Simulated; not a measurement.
# Nb2C3: what a guessed cell relaxes into, part 2 of 2

Aim: relax a trial structure of Nb2C3 and see where it ends.

DFT PBE, scalar-relativistic, plane waves, PAW.

## (4) Spin check on a coarse mesh

input.yaml reads:

```yaml
crystal:
  lattice:
    - [3.0911770252, 0.0, 0.0]
    - [0.0, 3.0911770252, 0.0]
    - [0.0, 0.0, 5.8713200358]
  atoms:
    - { symbol: Nb, position: [0.5, 0.0, 0.2637522085], spin: 1.0 }
    - { symbol: Nb, position: [0.0, 0.5, 0.7362477915], spin: 1.0 }
    - { symbol: C, position: [0.0, 0.0, 0.0] }
    - { symbol: C, position: [0.5, 0.0, 0.6606156238] }
    - { symbol: C, position: [0.0, 0.5, 0.3393843762] }
basis:
  ecutwfc: 420
kpoints:
  mp_grid: { grid: [6, 6, 4] }
hamiltonian:
  xc: pbe
scf:
  occupations: { method: gaussian, width: 0.1 }
  lower_state_search: "off"
output:
  forces: true
  stress: true
  eigenvalues: true
  populations: true
magnetization:
  spin_polarized: true
```

Run with:

```bash
dft run input.yaml --threads 1 --pin off --max-ram 2560MiB --backend cpu --events-out ev --progress --plain --runs-dir out
```

The log of the run (excerpt; [...] marks lines left out):

```text
[...]
SCF converged after 15 iterations
Magnetization: 0.0000 μB (19.0000 up, 19.0000 down)
Absolute magnetization: 0.0000 μB (∫|ρ↑−ρ↓|, with the PAW one-centre terms)
Spin contamination: 0.0000 ħ² per cell (⟨S²⟩ above its minimum at these occupations)
[...]
       -0.000000      -0.065389       0.000000
        0.000000       0.000000      -0.158908
  P = ⅓ Tr σ = -0.0966 GPa (-0.966 kbar)
--- Band table (eV; the first three rows and the last of 60) ---
[... band rows left out ...]
[...]
--- Löwdin populations: 5 sites ---
  site symbol       q [e]    m [muB]
     0     Nb     12.2521     0.0000
     1     Nb     12.2521     0.0000
     2      C      4.4280    -0.0000
     3      C      4.4801     0.0000
     4      C      4.4801     0.0000
  spilling = 0.002830 (of n_electrons = 38.000000)
```

Wall time 17 s (1 thread of AMD EPYC (Zen 3), shared host); peak memory 0.4 GiB.

Site by site:

```csv
atom,Löwdin electrons
Nb1,12.25
Nb2,12.25
C3,4.43
C4,4.48
C5,4.48
```

The same cell is solved with trial moments on Nb. The largest site moment that stays is 0.00 μB and the cell's total 0.00 μB. The workflow keeps spin only above 0.25 μB on a site, so the next run goes without spin.

## (5) Relaxation on the finer mesh

The end of the coarse run is made exact in the group found at a tolerance of 0.06 Å and reduced to its primitive cell.

input.yaml reads:

```yaml
crystal:
  lattice:
    - [3.0911770252, 0.0, 0.0]
    - [0.0, 3.0911770252, 0.0]
    - [0.0, 0.0, 5.8713200358]
  atoms:
    - { symbol: Nb, position: [0.5, 0.0, 0.2637522085] }
    - { symbol: Nb, position: [0.0, 0.5, 0.7362477915] }
    - { symbol: C, position: [0.0, 0.0, 0.0] }
    - { symbol: C, position: [0.5, 0.0, 0.6606156238] }
    - { symbol: C, position: [0.0, 0.5, 0.3393843762] }
basis:
  ecutwfc: 420
kpoints:
  mp_grid: { grid: [12, 12, 6] }
hamiltonian:
  xc: pbe
scf:
  occupations: { method: gaussian, width: 0.1 }
output:
  forces: true
  stress: true
  eigenvalues: true
relax:
  adjacent_minimum: "off"
  f_tol: 0.01
  max_steps: 80
  cell: { stress_tol: 0.05 }
```

Run with:

```bash
dft run input.yaml --threads 1 --pin off --max-ram 2560MiB --backend cpu --events-out ev --progress --plain --runs-dir out
```

The log of the run:

```text
Warning: RAYON_NUM_THREADS=1 ignored (pool sized by the plan → 1); use --threads N
[... 9 set-up lines as earlier in the session ...]
Crystal: 5 atoms, lattice volume = 56.103 Å³
Basis set: ecut = 420 eV, 1091 PW (Γ), exchange–correlation on 48×48×80 points (8 copies of the dense FFT grid, shifted against one another)
Bands: 24, of which v1, the nominal top of the filled ones, is band 19 counted from 1 (18 counted from 0)
[... 1 set-up line as earlier in the session ...]
Space group: P-4m2 (ITA 115), of the structure as read, at distance tolerance 3.8e-5 Å
k-points: 112 of 864 (time reversal used)
[... 8 set-up lines as earlier in the session ...]
SCF iter   1: F=—  HF=-9854.582483 eV  |F-HF|=—  |Δ(HF+E_count)|=         —  Δρ=1.04e-2  dr2=5.31e-2  ethr=1.77e-3  ⟨swp⟩=5.1  Hψ=11794  notcnv=0
preconditioner: auto → Kerker (q_TF=auto, 2.557 Å⁻¹)  [metal: Δε(μ)=0.003 eV  Ē_g=7.050 eV  σ=0.100 eV  W_gap=0.02  n_scr=16 (ndim 8)  ℏωp=23.3 eV  f_vac=0.000  D(μ)=2.59/eV (n_scr^D=20)]
SCF iter   2: F=—  HF=-9854.577745 eV  |F-HF|=—  |Δ(HF+E_count)|=   4.74e-3  Δρ=5.13e-3  dr2=8.41e-3  ethr=1.40e-4  ⟨swp⟩=1.0  Hψ=3584  notcnv=0
SCF iter   3: F=—  HF=-9854.578279 eV  |F-HF|=—  |Δ(HF+E_count)|=   5.34e-4  Δρ=2.13e-3  dr2=2.27e-3  ethr=2.21e-5  ⟨swp⟩=1.0  Hψ=2618  notcnv=0
SCF iter   4: F=—  HF=-9854.578244 eV  |F-HF|=—  |Δ(HF+E_count)|=   3.51e-5  Δρ=4.31e-4  dr2=1.61e-4  ethr=5.97e-6  ⟨swp⟩=2.5  Hψ=3882  notcnv=0
SCF iter   5: F=—  HF=-9854.578245 eV  |F-HF|=—  |Δ(HF+E_count)|=   1.49e-6  Δρ=1.72e-4  dr2=2.04e-5  ethr=4.23e-7  ⟨swp⟩=2.1  Hψ=3480  notcnv=0
SCF iter   6: F=—  HF=-9854.578205 eV  |F-HF|=—  |Δ(HF+E_count)|=   4.01e-5  Δρ=5.79e-5  dr2=4.10e-6  ethr=5.36e-8  ⟨swp⟩=2.0  Hψ=3710  notcnv=0
SCF iter   7: F=—  HF=-9854.578205 eV  |F-HF|=—  |Δ(HF+E_count)|=   1.83e-7  Δρ=1.76e-5  dr2=2.73e-7  ethr=1.08e-8  ⟨swp⟩=2.2  Hψ=3398  notcnv=0
SCF iter   8: F=-9854.578205 eV  HF=-9854.578205 eV  |F-HF|=3.19e-9  |Δ(HF+E_count)|=   2.85e-8  Δρ=2.62e-6  dr2=6.46e-9  ethr=2.63e-10  ⟨swp⟩=6.3  Hψ=9587  notcnv=0
SCF 1 converged in 8 iterations: F = -9854.578205 eV  dr2 = 6.46e-9
relax step   1: F+E_penalty+E_count = -9854.57820510 eV  Δ(F+E_penalty+E_count) = +0.000e0 eV  max|allowed force component| = 9.033e-2 eV/Å  Δτ_max = 0.0000 Å  P = +0.079 GPa  Ω = 56.103 Å³  (8 SCF iters, dr2 threshold 1.00e-7 eV, accepted)
Crystal: 5 atoms, lattice volume = 56.096 Å³
[... 2 set-up lines as earlier in the session ...]
iter 1 solved again at ethr=2.58e-6 eV; its pass at ethr=3.10e-3 eV (dr2=9.80e-4 eV) is discarded
SCF iter   1: F=—  HF=-9854.579608 eV  |F-HF|=—  |Δ(HF+E_count)|=         —  Δρ=1.24e-3  dr2=1.04e-3  ethr=2.58e-6  ⟨swp⟩=1.9  Hψ=13483  notcnv=0
preconditioner: auto → Kerker (q_TF=auto, 2.557 Å⁻¹)  [metal: Δε(μ)=0.008 eV  Ē_g=7.078 eV  σ=0.100 eV  W_gap=0.05  n_scr=16 (ndim 8)  ℏωp=23.3 eV  f_vac=0.000  D(μ)=2.58/eV (n_scr^D=20)]
SCF iter   2: F=—  HF=-9854.579446 eV  |F-HF|=—  |Δ(HF+E_count)|=   1.62e-4  Δρ=6.18e-4  dr2=2.33e-4  ethr=2.58e-6  ⟨swp⟩=1.3  Hψ=2779  notcnv=0
SCF iter   3: F=—  HF=-9854.579351 eV  |F-HF|=—  |Δ(HF+E_count)|=   9.49e-5  Δρ=1.89e-4  dr2=4.94e-5  ethr=6.12e-7  ⟨swp⟩=2.1  Hψ=3709  notcnv=0
SCF iter   4: F=—  HF=-9854.579343 eV  |F-HF|=—  |Δ(HF+E_count)|=   7.82e-6  Δρ=5.94e-5  dr2=2.68e-6  ethr=1.30e-7  ⟨swp⟩=2.4  Hψ=3643  notcnv=0
SCF iter   5: F=-9854.579343 eV  HF=-9854.579343 eV  |F-HF|=7.39e-9  |Δ(HF+E_count)|=   4.80e-7  Δρ=1.05e-5  dr2=5.25e-8  ethr=1.32e-9  ⟨swp⟩=5.6  Hψ=11275  notcnv=0
SCF 2 converged in 5 iterations: F = -9854.579343 eV  dr2 = 5.25e-8
relax step   2: F+E_penalty+E_count = -9854.57934260 eV  Δ(F+E_penalty+E_count) = -1.137e-3 eV  max|allowed force component| = 2.006e-2 eV/Å  Δτ_max = 0.0072 Å  P = -0.011 GPa  Ω = 56.096 Å³  energy of the carried Pulay correction = +1.195e-5 eV  (5 SCF iters, dr2 threshold 5.00e-7 eV, accepted)
Crystal: 5 atoms, lattice volume = 56.069 Å³
iter 1 solved again at ethr=6.70e-7 eV; its pass at ethr=3.10e-3 eV (dr2=2.55e-4 eV) is discarded
SCF iter   1: F=—  HF=-9854.579712 eV  |F-HF|=—  |Δ(HF+E_count)|=         —  Δρ=6.85e-4  dr2=2.87e-4  ethr=6.70e-7  ⟨swp⟩=2.0  Hψ=14337  notcnv=0
preconditioner: auto → Kerker (q_TF=auto, 2.557 Å⁻¹)  [metal: Δε(μ)=0.015 eV  Ē_g=7.078 eV  σ=0.100 eV  W_gap=0.09  n_scr=16 (ndim 8)  ℏωp=23.3 eV  f_vac=0.000  D(μ)=2.57/eV (n_scr^D=20)]
SCF iter   2: F=—  HF=-9854.579627 eV  |F-HF|=—  |Δ(HF+E_count)|=   8.53e-5  Δρ=3.52e-4  dr2=7.41e-5  ethr=6.70e-7  ⟨swp⟩=1.4  Hψ=2850  notcnv=0
SCF iter   3: F=—  HF=-9854.579604 eV  |F-HF|=—  |Δ(HF+E_count)|=   2.24e-5  Δρ=1.13e-4  dr2=1.30e-5  ethr=1.95e-7  ⟨swp⟩=2.0  Hψ=3737  notcnv=0
SCF iter   4: F=—  HF=-9854.579602 eV  |F-HF|=—  |Δ(HF+E_count)|=   2.43e-6  Δρ=3.28e-5  dr2=7.83e-7  ethr=3.43e-8  ⟨swp⟩=2.1  Hψ=3642  notcnv=0
SCF iter   5: F=-9854.579602 eV  HF=-9854.579602 eV  |F-HF|=4.87e-8  |Δ(HF+E_count)|=   8.61e-8  Δρ=1.14e-5  dr2=7.60e-8  ethr=9.34e-10  ⟨swp⟩=5.0  Hψ=10162  notcnv=0
SCF 3 converged in 5 iterations: F = -9854.579602 eV  dr2 = 7.60e-8
relax step   3: F+E_penalty+E_count = -9854.57960192 eV  Δ(F+E_penalty+E_count) = -2.593e-4 eV  max|allowed force component| = 1.356e-2 eV/Å  Δτ_max = 0.0016 Å  P = -0.025 GPa  Ω = 56.069 Å³  energy of the carried Pulay correction = +5.728e-5 eV  (5 SCF iters, dr2 threshold 3.55e-7 eV, accepted)
Crystal: 5 atoms, lattice volume = 56.053 Å³
iter 1 solved again at ethr=5.95e-7 eV; its pass at ethr=3.10e-3 eV (dr2=2.26e-4 eV) is discarded
SCF iter   1: F=—  HF=-9854.579696 eV  |F-HF|=—  |Δ(HF+E_count)|=         —  Δρ=4.37e-4  dr2=2.04e-4  ethr=5.95e-7  ⟨swp⟩=1.1  Hψ=12243  notcnv=0
preconditioner: auto → Kerker (q_TF=auto, 2.557 Å⁻¹)  [metal: Δε(μ)=0.014 eV  Ē_g=7.079 eV  σ=0.100 eV  W_gap=0.08  n_scr=16 (ndim 8)  ℏωp=23.3 eV  f_vac=0.000  D(μ)=2.57/eV (n_scr^D=20)]
SCF iter   2: F=—  HF=-9854.579670 eV  |F-HF|=—  |Δ(HF+E_count)|=   2.52e-5  Δρ=1.29e-4  dr2=5.80e-6  ethr=5.38e-7  ⟨swp⟩=2.1  Hψ=3349  notcnv=0
SCF iter   3: F=—  HF=-9854.579639 eV  |F-HF|=—  |Δ(HF+E_count)|=   3.11e-5  Δρ=6.77e-5  dr2=1.72e-6  ethr=1.53e-8  ⟨swp⟩=1.3  Hψ=2853  notcnv=0
SCF iter   4: F=—  HF=-9854.579639 eV  |F-HF|=—  |Δ(HF+E_count)|=   1.23e-8  Δρ=1.03e-5  dr2=6.18e-8  ethr=4.52e-9  ⟨swp⟩=2.2  Hψ=3635  notcnv=0
SCF iter   5: F=—  HF=-9854.579639 eV  |F-HF|=—  |Δ(HF+E_count)|=   2.60e-9  Δρ=4.27e-6  dr2=2.36e-8  ethr=3.02e-11  ⟨swp⟩=4.3  Hψ=9389  notcnv=0
SCF iter   6: F=-9854.579639 eV  HF=-9854.579639 eV  |F-HF|=4.44e-9  |Δ(HF+E_count)|=   1.87e-9  Δρ=1.85e-6  dr2=5.24e-9  ethr=3.02e-11  ⟨swp⟩=4.0  Hψ=8090  notcnv=0
SCF 4 converged in 6 iterations: F = -9854.579639 eV  dr2 = 5.24e-9
relax step   4: F+E_penalty+E_count = -9854.57963928 eV  Δ(F+E_penalty+E_count) = -3.737e-5 eV  max|allowed force component| = 8.932e-3 eV/Å  Δτ_max = 0.0016 Å  P = +0.050 GPa  Ω = 56.053 Å³  energy of the carried Pulay correction = +8.533e-5 eV  (6 SCF iters, dr2 threshold 1.15e-8 eV, accepted)
Crystal: 5 atoms, lattice volume = 56.067 Å³
iter 1 solved again at ethr=8.70e-8 eV; its pass at ethr=3.10e-3 eV (dr2=3.31e-5 eV) is discarded
SCF iter   1: F=—  HF=-9854.579656 eV  |F-HF|=—  |Δ(HF+E_count)|=         —  Δρ=1.65e-4  dr2=2.99e-5  ethr=8.70e-8  ⟨swp⟩=1.1  Hψ=12240  notcnv=0
preconditioner: auto → Kerker (q_TF=auto, 2.557 Å⁻¹)  [metal: Δε(μ)=0.013 eV  Ē_g=7.078 eV  σ=0.100 eV  W_gap=0.08  n_scr=16 (ndim 8)  ℏωp=23.3 eV  f_vac=0.000  D(μ)=2.57/eV (n_scr^D=20)]
SCF iter   2: F=—  HF=-9854.579620 eV  |F-HF|=—  |Δ(HF+E_count)|=   3.53e-5  Δρ=4.54e-5  dr2=1.02e-6  ethr=7.87e-8  ⟨swp⟩=2.2  Hψ=3456  notcnv=0
SCF iter   3: F=—  HF=-9854.579621 eV  |F-HF|=—  |Δ(HF+E_count)|=   6.82e-7  Δρ=2.33e-5  dr2=2.86e-7  ethr=2.68e-9  ⟨swp⟩=1.2  Hψ=2778  notcnv=0
SCF iter   4: F=-9854.579621 eV  HF=-9854.579621 eV  |F-HF|=3.93e-9  |Δ(HF+E_count)|=   2.32e-8  Δρ=3.84e-6  dr2=1.00e-8  ethr=2.75e-11  ⟨swp⟩=3.1  Hψ=11011  notcnv=0
SCF 5 converged in 4 iterations: F = -9854.579621 eV  dr2 = 1.00e-8
relax step   5: F+E_penalty+E_count = -9854.57962091 eV  Δ(F+E_penalty+E_count) = +1.838e-5 eV  max|allowed force component| = 4.502e-4 eV/Å  Δτ_max = 0.0006 Å  P = -0.018 GPa  Ω = 56.067 Å³  energy of the carried Pulay correction = +6.047e-5 eV  (4 SCF iters, dr2 threshold 1.05e-8 eV, accepted)
[... 1 set-up line as earlier in the session ...]
iter 1 solved again at ethr=2.49e-8 eV; its pass at ethr=3.10e-3 eV (dr2=9.47e-6 eV) is discarded
SCF iter   1: F=—  HF=-9854.579639 eV  |F-HF|=—  |Δ(HF+E_count)|=         —  Δρ=1.28e-5  dr2=1.66e-8  ethr=2.49e-8  ⟨swp⟩=3.3  Hψ=19229  notcnv=0
preconditioner: auto → Kerker (q_TF=auto, 2.557 Å⁻¹)  [metal: Δε(μ)=0.014 eV  Ē_g=7.078 eV  σ=0.100 eV  W_gap=0.08  n_scr=16 (ndim 8)  ℏωp=23.3 eV  f_vac=0.000  D(μ)=2.57/eV (n_scr^D=20)]
SCF iter   2: F=—  HF=-9854.579607 eV  |F-HF|=—  |Δ(HF+E_count)|=   3.19e-5  Δρ=6.74e-6  dr2=7.67e-9  ethr=4.36e-11  ⟨swp⟩=2.1  Hψ=4849  notcnv=0
SCF iter   3: F=—  HF=-9854.579607 eV  |F-HF|=—  |Δ(HF+E_count)|=   3.47e-8  Δρ=1.51e-6  dr2=1.48e-9  ethr=2.02e-11  ⟨swp⟩=2.6  Hψ=3776  notcnv=0
SCF iter   4: F=—  HF=-9854.579607 eV  |F-HF|=—  |Δ(HF+E_count)|=  1.18e-10  Δρ=6.02e-7  dr2=2.77e-10  ethr=3.90e-12  ⟨swp⟩=2.0  Hψ=3790  notcnv=0
SCF iter   5: F=-9854.579607 eV  HF=-9854.579607 eV  |F-HF|=1.82e-12  |Δ(HF+E_count)|=  1.49e-10  Δρ=1.52e-7  dr2=8.38e-12  ethr=1.00e-12  ⟨swp⟩=3.0  Hψ=9570  notcnv=0
SCF 6 converged in 5 iterations: F = -9854.579607 eV  dr2 = 8.38e-12
relax step   6: F+E_penalty+E_count = -9854.57960738 eV  Δ(F+E_penalty+E_count) = +1.352e-5 eV  max|allowed force component| = 4.299e-4 eV/Å  Δτ_max = 0.0000 Å  P = -0.020 GPa  Ω = 56.067 Å³  stress off target by 4.02e-2 GPa  SCF on the basis re-selected at this cell (its energy is not comparable with the rows above)  (5 SCF iters)
basis re-selected at this cell: Δ(F+E_penalty+E_count) = +1.352e-5 eV, ΔP = -0.001 GPa vs the last step (what re-selecting the basis moved, of the pressure what is left beyond the Pulay correction that the steps carried, after the strain that the cell walked since its last selection, with what the two solves' SCF thresholds leave and, on support functions, any second-order correction that the steps lacked; it is no measure of the basis error at this ecutwfc). This SCF's stress stands 4.02e-2 GPa from its target on what of the cell is left free (relax.cell.stress_tol is 5.00e-2 GPa) and its largest allowed force component is 4.30e-4 eV/Å (relax.f_tol is 1.00e-2 eV/Å): within both
SCF converged after 5 iterations
Free energy (F): -9854.579607 eV
Harris-Foulkes:  -9854.579607 eV  (|F-HF|=1.82e-12)
Internal energy: -9854.566772 eV  (E = F + TS)
E sigma→0 (E₀):  -9854.573190 eV
Entropy (-TS):   -0.012836 eV (-2.567 meV/atom)
Fermi energy:    15.125788 eV
--- Per-component energies (eV) ---
  E_band       = -122.348373
  E_kinetic    = 1048.173599
  E_local      = -1703.784302  (includes V_loc(G=0)·N_el)
  E_nonlocal   = 316.317363
  E_hartree    = 525.670944
  E_xc         = -495.043364
  E_vxc        = -604.335670  (∫ρ·V_xc dr)
  E_paw        = -6440.556371  (= ΣΔE_a)
  E_vpaw       = -230.061291  (= ΣTr[D̂ρ^β])
  E_aug_tail   = 0.000031  (compensation charges beyond the density's cutoff)
  E_ewald      = -3105.344672
  E_smearing   = -0.012836  (= −TS)
  E_closure    = 0.000000  (closes the sum)
  Σ components = -9854.579607   (vs F -9854.579607, Δ=0.00e0)
--- Forces (eV/Å), atoms counted from 1 ---
  atom   1  Nb    -0.00000000     0.00000000    -0.00016723
  atom   2  Nb    -0.00000000    -0.00000000     0.00016723
  atom   3  C     -0.00000000    -0.00000000     0.00000000
  atom   4  C      0.00000000    -0.00000000    -0.00042986
  atom   5  C      0.00000000     0.00000000     0.00042986
  max |Σ_I F_I| component: 1.46e-16 eV/Å
--- Stress (GPa, compression-positive) ---
       -0.009194       0.000000      -0.000000
        0.000000      -0.009194       0.000000
       -0.000000       0.000000      -0.040161
  P = ⅓ Tr σ = -0.0195 GPa (-0.195 kbar)
--- Band table (eV; the first three rows and the last of 112) ---
  k-point 0: bands = ["-39.7297", "-39.7037", "-16.0249", "-15.7230", "-15.6609", "-15.6609", "-15.5492", "-15.5492", "2.1728", "4.3110", "6.1867", "11.0455", "11.6003", "12.6824", "12.8768", "12.8768", "14.3294", "14.4612", "14.4612", "16.0594", "16.0594", "17.2712", "17.6696", "18.0210"]
  k-point 1: bands = ["-39.7284", "-39.7051", "-16.0072", "-15.7419", "-15.6595", "-15.6595", "-15.5507", "-15.5507", "2.2912", "4.1347", "6.2376", "10.6443", "11.7461", "12.8380", "12.9144", "12.9144", "14.3873", "14.3873", "14.6259", "16.0333", "16.0333", "17.2919", "17.6464", "18.1642"]
  k-point 2: bands = ["-39.7252", "-39.7083", "-15.9609", "-15.7907", "-15.6564", "-15.6564", "-15.5539", "-15.5539", "2.6246", "3.6920", "6.3421", "10.1460", "11.8409", "12.9397", "13.0015", "13.0015", "14.2278", "14.2278", "15.5513", "15.9992", "15.9992", "17.3446", "17.5888", "18.1694"]
  k-point 111: bands = ["-39.6239", "-39.6239", "-16.1084", "-16.0609", "-16.0525", "-16.0254", "-15.7467", "-15.7467", "4.5688", "4.5688", "6.0147", "10.5790", "10.6787", "10.9315", "10.9315", "12.5900", "14.2859", "14.3483", "14.6610", "16.2712", "16.2712", "17.3238", "19.5069", "19.5069"]
--- Relaxed structure (5 steps of the walk, 5 accepted, 1 SCFs on fresh bases) ---
  F+E_penalty+E_count = -9854.57960738 eV   max|allowed force component| = 4.299e-4 eV/Å   (the final SCF, on the basis selected at the relaxed cell)
  cell:  # Å, volume = 56.0674 Å³
    - [3.0947717868938627, -7.775706588217695e-34, 5.522837491606645e-19]
    - [-7.775706588217695e-34, 3.0947717868938627, -9.91402589997756e-34]
    - [1.0489967463717073e-18, -1.883050321202885e-33, 5.854009401109095]
  atoms:
    - { symbol: Nb, position: [0.5, -7.72570807679854e-34, 0.2644273337871589] }
    - { symbol: Nb, position: [3.5591516274894374e-20, 0.5, 0.7355726662128407] }
    - { symbol: C, position: [-8.526315728305486e-33, -2.0186527555505864e-33, -1.1079643070464202e-20] }
    - { symbol: C, position: [0.5, 1.4703766984874643e-33, 0.6592301470748524] }
    - { symbol: C, position: [-7.304009840762997e-20, 0.5, 0.34076985292514744] }
```

It took 1.8 min on 1 thread of AMD EPYC (Zen 3), shared host; peak memory 0.47 GiB.

The steps of the relaxation:

```csv
step,energy from step 1 (eV/cell),largest force component (eV/Å),pressure (GPa),volume (Å³)
1,0.0000,0.0903,0.08,56.10
2,-0.0011,0.0201,-0.01,56.10
3,-0.0014,0.0136,-0.02,56.07
4,-0.0014,0.0089,0.05,56.05
5,-0.0014,0.0004,-0.02,56.07
6,-0.0014,0.0004,-0.02,56.07
```

Step 1 is the start. Step 6 repeats the geometry before it on a plane-wave basis chosen anew for that cell, so its energy need not be comparable with the rows above.

|  | before | after | change |
| --- | --- | --- | --- |
| a (Å) | 3.091 | 3.095 | +0.1 % |
| b (Å) | 3.091 | 3.095 | +0.1 % |
| c (Å) | 5.871 | 5.854 | -0.3 % |
| volume (Å³/atom) | 11.22 | 11.21 | -0.1 % |
| shortest distance (Å) | 2.188 | 2.189 | 0.0 % |
| space group (0.01 Å) | P-4m2 | P-4m2 | same |

Forces and stress were held to the start's 8 operations: a distortion of lower symmetry was not tested.

## (6) Changed: dr2_threshold 1.0e-09, scf.algorithm direct_min, accuracy medium

Edit input.yaml of step 5 so:

```diff
@@ -19,6 +19,8 @@
   occupations: { method: gaussian, width: 0.1 }
+  convergence: { dr2_threshold: 1.0e-09 }
+  algorithm: direct_min
 output:
   forces: true
+  eigenvalues: true
   stress: true
-  eigenvalues: true
 relax:
@@ -28 +30,2 @@
   cell: { stress_tol: 0.05 }
+accuracy: medium
```

Run with:

```bash
dft run input.yaml --threads 1 --pin off --max-ram 2560MiB --backend cpu --events-out ev --progress --plain --runs-dir out
```

The log of the run (excerpt; [...] marks lines left out):

```text
Warning: relax.cell: scf.convergence.dr2_threshold = 1e-9 eV is looser than the 5e-10 eV advised for a relaxation that steers and ends on the stress (1e-10 eV for each atom of the cell: 5). What an SCF threshold leaves in a stress goes as its square root, and in the free energy as the [...]
Warning: RAYON_NUM_THREADS=1 ignored (pool sized by the plan → 1); use --threads N
[...]
[... 3 set-up lines as earlier in the session ...]
[...]
  cell:  # Å, volume = 56.0672 Å³
    - [3.094770365299463, -1.2829915870559197e-33, 5.523849182854786e-19]
    - [-1.2052345211737425e-33, 3.094770365299463, -6.220565270574156e-34]
    - [1.0491889049911233e-18, -1.181521770166516e-33, 5.853994377420989]
  atoms:
    - { symbol: Nb, position: [0.5, -5.2335441810570745e-34, 0.2644280298402094] }
    - { symbol: Nb, position: [3.56282110691016e-20, 0.5, 0.7355719701597905] }
    - { symbol: C, position: [-4.024844691622465e-33, 1.4703766984874642e-33, -2.9545714854571804e-20] }
    - { symbol: C, position: [0.5, 2.24294750616732e-34, 0.6592292484278397] }
    - { symbol: C, position: [-7.308747362878639e-20, 0.5, 0.34077075157216047] }
```

It took 5.6 min on 1 thread of AMD EPYC (Zen 3), shared host; peak memory 0.65 GiB.

```csv
run,ending,energy change,pressure (GPa),gap (eV),force (eV/Å),cycles,time
step 5,converged,0,0.0,0.00,0.00,-,1.8 min
variant,converged,0.0 meV/atom,0.0,0.00,0.00,-,5.6 min
```

With the changed convergence setting and solver the energy agrees within 0.5 meV/atom. Cost: 5.6 min against 1.8 min.

## (7) Summary of results

This closing draws on all 2 parts. Changes of volume or cell count from the first structure of part 1.

| quantity | value |
| --- | --- |
| symmetry at the end (tolerance 0.05 Å) | space group P-4m2 (No. 115) |
| conventional cell | a = 3.095 Å, b = 3.095 Å, c = 5.854 Å, α = 90.00°, β = 90.00°, γ = 90.00° |
| volume | 11.21 Å³/atom |
| energy over the elements | +0.57 eV/atom |
| gap on the mesh | none (metal) |

In words: The space group P-4m2 (No. 115) is kept, and the volume per atom shrinks by 8.0 % from the first guess. The formation energy is positive, so the separate elements lie lower. No finished test with a distortion of lower symmetry is shown, so the end may be a saddle point. Other magnetic orders were not searched.
